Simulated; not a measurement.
Wanted: the native input for a run.

```yaml
Task: relaxation of cell and atoms
Functional: PBEsol
Potentials_or_basis: built-in PAW
Cutoff: "420 eV (not typed: the program's choice for these potentials)"
k_mesh: 9 × 9 × 9
Occupations: fermi-dirac, width 0.05 eV
Spin: no spin polarisation
Target_pressure: 30 GPa
Target_pressure_GPa: 30
```

Crystal: Al3Au.

```
CELL_PARAMETERS angstrom
-2.02533 2.02533 4.05660
2.02533 -2.02533 4.05660
2.02533 2.02533 -4.05660
ATOMIC_POSITIONS crystal
Au 0.00000 0.00000 0.00000
Al 0.50000 0.50000 0.00000
Al 0.25000 0.75000 0.50000
Al 0.75000 0.25000 0.50000
```

The cell comes from a database or a generator and needn't be the stable form of this composition.

These files were run (other wordings do the same):

input.yaml

```yaml
crystal:
  lattice:
    - [-2.025333, 2.025333, 4.0566]
    - [2.025333, -2.025333, 4.0566]
    - [2.025333, 2.025333, -4.0566]
  atoms:
    - { symbol: Au, position: [0.0, 0.0, 0.0] }
    - { symbol: Al, position: [0.5, 0.5, 0.0] }
    - { symbol: Al, position: [0.25, 0.75, 0.5] }
    - { symbol: Al, position: [0.75, 0.25, 0.5] }
hamiltonian:
  xc: pbesol
  pseudopotentials: { kind: paw }
kpoints:
  mp_grid: { grid: [9, 9, 9] }
scf:
  occupations: { method: fermi_dirac, width: 0.05 }
output:
  forces: true
  stress: true
  eigenvalues: true
  write_density: true
  write_potential: true
  elf: true
  volumetric_format: npy
relax:
  f_tol: 0.01
  max_steps: 40
  cell: { stress_tol: 0.05, p_target: 30.0 }
```

Potentials or basis: built-in PAW.

The run is started by

```sh
$ dft run input.yaml --threads 2 --pin off --max-ram 5632MiB --backend cpu --events-out ev --progress --plain --runs-dir out
```

It gave:

The relaxed volume is 13.43 Å³/atom. The relaxed cell is a = 4.619 Å, b = 4.619 Å, c = 4.619 Å, α = 131.77°, β = 131.77°, γ = 70.59° and the space group after relaxing (to 0.05 Å) is I4/mmm (No. 139). The energy change on relaxing (the enthalpy is what falls) is +214.2 meV/atom, the ionic steps are 8 and the pressure after relaxing is 30.0 GPa. The band gap on the k mesh is none (metal or under the smearing width).

Caveat: the volume moved by over 15 %; the plane-wave basis is chosen anew once the cell has moved, so the energies of steps on either side of that aren't comparable; the PAW data sets come from PBE, with cores solved anew for the run's functional, which leaves a small shift of forces and pressure.

Run time: 26 s on 2 threads of Arm Neoverse V1, with other jobs on the host, peak memory 0.41 GiB.
